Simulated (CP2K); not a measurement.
# InAg under changes of volume

One of the cells (20.797 Å³/atom); the others are scaled copies at fixed shape and fractional positions:

```
In Ag
1.0
     3.46479    0.00000    0.00000
     0.00000    3.46479    0.00000
     0.00000    0.00000    3.46479
In Ag
1 1
Direct
  0.50000 0.50000 0.50000
  0.00000 0.00000 0.00000
```

The cell comes from a database or a generator and needn't be the stable form of this composition.

```yaml
Program: CP2K 2026.2
Functional: r2SCAN
Potentials_or_basis: POTENTIAL_UZH In GTH-SCAN-q13, Ag GTH-SCAN-q11; TZVP-MOLOPT-SCAN-GTH basis
Density_cutoff: 9184 eV
k_mesh: 8 × 8 × 8
Occupations: fermi-dirac, width 0.05 eV
Spin: no spin polarisation
```

| volume (Å³/atom) | energy over the lowest point (meV/atom) | pressure (GPa) |
| --- | --- | --- |
| 19.549 | 15.83 | 4.6 |
| 19.965 | 5.96 | 2.8 |
| 20.381 | 0.68 | 1.2 |
| 20.797 | 0.00 | -0.4 |
| 21.213 | 2.84 | -1.7 |
| 21.629 | ? | ? |
| 22.045 | 17.18 | -3.6 |

Question: What does the run at 21.629 Å³/atom give?

Answer: Energy over the lowest point 8.74 meV/atom; pressure -2.7 GPa.

Worked out: A Birch-Murnaghan fit of order 3 (a polynomial in V^(-2/3)) to the other rows has its minimum at 20.67 Å³/atom with B0 = V·E''(V) = 73 GPa and B' = 6.9. It gives 8.69 meV/atom at 21.629 Å³/atom, against the run's 8.74, and -dE/dV = -2.8 GPa, against -2.7.

Energies are extrapolated to zero smearing.

Caveats: the basis of atomic orbitals isn't converged, which shifts pressures, moduli and gaps.

Time and hardware: 7 timed runs behind this (r2SCAN single point; inputs of 2 atoms) needed 2.9 to 4.4 min of wall time each (median 3.5 min), on one thread of Arm Neoverse V2. Launch command: `OMP_NUM_THREADS=1 cp2k.psmp -i inag_eos.inp -o inag_eos.out`. The hosts were shared with other jobs.
